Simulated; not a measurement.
# GeH5 (doublet): correlated methods under varied settings at distance H1–H2 along a hydrogen transfer = 0.745 Å

What do other methods and options give for GeH5 (doublet) at this geometry, and how long do they take?

Program: an electronic-structure code, Gaussian basis. Level of theory: the settings change from run to run. These are calculated values, not measurements.

5 further runs of the same task are left out: 5 that didn't finish.

## (1) The system

The geometry derives from fragments relaxed apart (PBE0/def2-TZVP) and kept rigid, so it is no stationary point. A hydrogen atom is moved between rigid fragments. No spin-orbit coupling is included. The filled d shell of Ge may be among the frozen orbitals whatever the setting's name suggests; the logs give the count.

6 atoms, charge 0, spin multiplicity 2.

Atoms are counted from 1 here; the program's logs count them from 0.

Bond lengths: H1–H2 0.745 Å, Ge3–H4 1.539 Å, Ge3–H5 1.539 Å, Ge3–H6 1.539 Å. Angles: H4–Ge3–H5 111.2°, H4–Ge3–H6 111.2°, H5–Ge3–H6 111.2°.

As a file:

```xyz
6
charge 0, multiplicity 2
H    -2.8380    0.0000    0.0000
H    -2.0930    0.0000    0.0000
Ge    0.0470    0.0000    0.0000
H     0.5156   -1.4659    0.0000
H     0.5156    0.7330   -1.2695
H     0.5156    0.7330    1.2695
```

## (2) BCCD(T)/cc-pVDZ

Input file in.yaml:

```yaml
crystal:
  periodic: [false, false, false]
  atoms:
    - {symbol: H, position_ang: [-2.838041, 0.000000, -0.000001]}
    - {symbol: H, position_ang: [-2.093041, 0.000000, -0.000001]}
    - {symbol: Ge, position_ang: [0.046959, 0.000000, 0.000000]}
    - {symbol: H, position_ang: [0.515627, -1.465915, 0.000000]}
    - {symbol: H, position_ang: [0.515628, 0.732957, -1.269519]}
    - {symbol: H, position_ang: [0.515627, 0.732957, 1.269520]}
basis:
  gaussian: {orbitals: cc-pVDZ}
magnetization: {spin_polarized: false, initial_magnetization: 1}
hamiltonian: {xc: {name: PBE}}
correlation: {method: bccd_t, electrons: outside_noble_gas}
```

Run with:

```sh
$ dft run in.yaml --threads 1 --pin off --events-out ev --progress --plain --max-ram 2393MiB
```

Standard output, cut to the lines that bear on the results:

```text
Functional definition: PBE
  name "PBE"
  cite "Perdew, Burke & Ernzerhof, Phys. Rev. Lett. 77, 3865 (1996) doi:10.1103/PhysRevLett.77.3865"
  parent pbe
[...]
539 factors; integrals over basis functions are off by at most 1.3e-3 eV
[...]
mean field -56587.14130139 eV, -2079.5390866840 hartree, gradient 5.9e-6 eV, S^2 0.750000; 0 other end points of the search recorded, 0 dependent functions left out
14 core orbitals not correlated: weight in the atoms' cores, before any rotation towards them, 0.999 or more for the frozen orbitals, at most 0.000 for the correlated occupied ones
reference -56548.47293520 eV, -2078.1180504370 hartree; 5, 4 occupied and 33, 34 virtual orbitals, 539 factors
second order -3.50102133 eV of doubles, -0.29177128 eV of singles
cycle   1  -4.41903490 eV  change   -6.3e-1 eV  update   5.4e-2
[...]
cycle   9  -4.63073879 eV  change    1.5e-6 eV  update   9.8e-6
perturbative correction -0.06986000 eV, -0.0025673076 hartree
Total energy: -56553.17353399 eV, -2078.2907942564 hartree
```

It took 4 s on 1 thread of Arm Neoverse N1, shared host.

From the report: correlation -4.7006 eV; largest double amplitude 0.04.

## (3) CASSCF(5,3)/cc-pVDZ

in.yaml, as its differences from that of step 2:

```diff
@@ -12,3 +12,2 @@
 magnetization: {spin_polarized: false, initial_magnetization: 1}
-hamiltonian: {xc: {name: PBE}}
-correlation: {method: bccd_t, electrons: outside_noble_gas}
+correlation: {active_space: {window: {electrons: 5, orbitals: 3}}}
```

The command is unchanged.

Standard output:

```text
Functional definition: HF
  name "HF"
  cite "Fock, Z. Phys. 61, 126 (1930) doi:10.1007/BF01340294"
  parent pbe
  exchange = exact_x
  correlation = 0
539 factors; integrals over basis functions are off by at most 1.3e-3 eV
mean field evaluation 1: about -56548.4441 eV, gradient 9.2e0 eV
mean field evaluation 2: about -56548.4489 eV, gradient 9.2e0 eV
mean field evaluation 4: about -56549.0838 eV, gradient 5.6e-1 eV
mean field evaluation 8: about -56549.0869 eV, gradient 9.4e-6 eV
mean field -56549.08688085 eV, -2078.1406125235 hartree, gradient 1.3e-6 eV, S^2 0.750000; 0 other end points of the search recorded, 0 dependent functions left out
reference -56549.08688085 eV, -2078.1406125235 hartree; 19, 18 occupied and 33, 34 virtual orbitals, 539 factors
state -56549.08688085 eV, -2078.1406125235 hartree
Total energy: -56549.08688085 eV, -2078.1406125235 hartree
```

It took 2.3 s on 1 thread of Arm Neoverse N1, shared host.

From the report: 3 determinants; active occupations 2.00, 2.00, 1.00. With so small a space the active step adds no correlation: the energy is the mean field's.

## (4) CASSCF(3,5)/cc-pVDZ

in.yaml, as its differences from that of step 3:

```diff
@@ -12,2 +12,3 @@
 magnetization: {spin_polarized: false, initial_magnetization: 1}
-correlation: {active_space: {window: {electrons: 5, orbitals: 3}}}
+correlation: {active_space: {window: {electrons: 3, orbitals: 5}}}
+scf: {lower_state_search: full}
```

Same command.

Standard output:

```text
Functional definition: HF
  name "HF"
  cite "Fock, Z. Phys. 61, 126 (1930) doi:10.1007/BF01340294"
  parent pbe
  exchange = exact_x
  correlation = 0
539 factors; integrals over basis functions are off by at most 1.3e-3 eV
mean field evaluation 1: about -56548.4441 eV, gradient 9.2e0 eV
mean field evaluation 2: about -56548.4489 eV, gradient 9.2e0 eV
mean field evaluation 4: about -56549.0838 eV, gradient 5.6e-1 eV
mean field evaluation 8: about -56549.0869 eV, gradient 9.4e-6 eV
mean field evaluation 16: about -56546.3855 eV, gradient 1.7e1 eV
mean field evaluation 32: about -56549.0869 eV, gradient 1.2e-3 eV
mean field -56549.08688085 eV, -2078.1406125235 hartree, gradient 1.3e-6 eV, S^2 0.750000; 3 other end points of the search recorded, 0 dependent functions left out
reference -56549.08688085 eV, -2078.1406125235 hartree; 19, 18 occupied and 33, 34 virtual orbitals, 539 factors
state -56549.88406529 eV, -2078.1699085111 hartree
Total energy: -56549.88406529 eV, -2078.1699085111 hartree
```

Run time: 7 s. Hardware: 1 thread of Arm Neoverse N1, shared host.

From the report: 50 determinants; active occupations 1.97, 1.00, 0.02, 0.01, 0.00.

## (5) CCSDT on ROHF/cc-pVDZ

in.yaml, as its differences from that of step 4:

```diff
@@ -10,5 +10,5 @@
 basis:
-  gaussian: {orbitals: cc-pVDZ}
+  gaussian: {orbitals: cc-pVDZ, point_charges: [{charge: -0.50, position_ang: [5.407, 0.033, 0.538]}]}
 magnetization: {spin_polarized: false, initial_magnetization: 1}
-correlation: {active_space: {window: {electrons: 3, orbitals: 5}}}
-scf: {lower_state_search: full}
+correlation: {method: ccsdt, electrons: outside_noble_gas}
+output: {forces: true}
```

The command is unchanged.

Standard output, cut to the lines that bear on the results:

```text
Functional definition: HF
  name "HF"
  cite "Fock, Z. Phys. 61, 126 (1930) doi:10.1007/BF01340294"
  parent pbe
[...]
991 factors; integrals over basis functions are off by at most 2.4e-7 eV
[...]
mean field -56549.08811505 eV, -2078.1406578794 hartree, gradient 1.7e-6 eV, S^2 0.750000; 0 other end points of the search recorded, 0 dependent functions left out
14 core orbitals not correlated: weight in the atoms' cores, before any rotation towards them, 0.999 or more for the frozen orbitals, at most 0.000 for the correlated occupied ones
reference -56549.08811505 eV, -2078.1406578794 hartree; 5, 4 occupied and 33, 34 virtual orbitals, 991 factors
second order -3.33168099 eV of doubles, -0.03747982 eV of singles
cycle   1  -4.03821011 eV  change   -6.7e-1 eV  update   6.2e-2
[...]
cycle  13  -4.37700263 eV  change   -3.6e-7 eV  update   5.7e-7
[...]
Total energy: -56553.46511767 eV, -2078.3015097590 hartree
Atom 0 at    -2.838041     0.000000    -0.000001 Å, force    -1.552676     0.000045     0.000532 eV/Å
Atom 1 at    -2.093041     0.000000    -0.000001 Å, force     0.618803    -0.000042    -0.000660 eV/Å
Atom 2 at     0.046959     0.000000     0.000000 Å, force     0.780093     0.001365     0.019283 eV/Å
Atom 3 at     0.515627    -1.465915     0.000000 Å, force     0.053070    -0.140517    -0.005122 eV/Å
Atom 4 at     0.515628     0.732957    -1.269519 Å, force     0.056263     0.070531    -0.127914 eV/Å
Atom 5 at     0.515627     0.732957     1.269520 Å, force     0.048887     0.068658     0.114423 eV/Å
Dipole moment:     0.030548     0.000616     0.008135 e Å
```

Run time: 1.7 min. Hardware: 1 thread of Arm Neoverse N1, shared host; peak memory 0.84 GiB.

From the report: correlation -4.3770 eV; T1 0.016; largest double amplitude 0.04.

## (6) All runs side by side

Where basis and cores are those of an earlier UCCSDT(Q)/cc-pVDZ run (-56553.4716 eV), and the state is the same kind, the miss against it is given.

| level | correlated | functions | energy (eV) | from UCCSDT(Q) (meV) | time |
| --- | --- | --- | --- | --- | --- |
| BCCD(T)/cc-pVDZ (on PBE orbitals) | outside noble gas | 52 | -56553.1735 | 298.0 | 4 s |
| CASSCF(5,3)/cc-pVDZ |  | 52 | -56549.0869 | 4384.7 | 2.3 s |
| CASSCF(3,5)/cc-pVDZ |  | 52 | -56549.8841 | 3587.5 | 7 s |
| CCSDT on ROHF/cc-pVDZ (beside a point charge) | outside noble gas | 52 | -56553.4651 |  | 1.7 min |

## (7) What came out

| quantity | value |
| --- | --- |
| runs | 4 |
| quickest | CASSCF(5,3)/cc-pVDZ, 2.3 s |
| slowest | CCSDT on ROHF/cc-pVDZ (beside a point charge), 1.7 min |

What this shows: Total energies in different bases, with other cores or another treatment of relativity can't be set against each other. CCSDT on ROHF/cc-pVDZ (beside a point charge) took 44 times as long as CASSCF(5,3)/cc-pVDZ; the jobs differ in more than the method. Hartree-Fock, CASSCF and CASCI lack dynamic correlation by design. Cores frozen from Kohn-Sham orbitals shift the total energy.
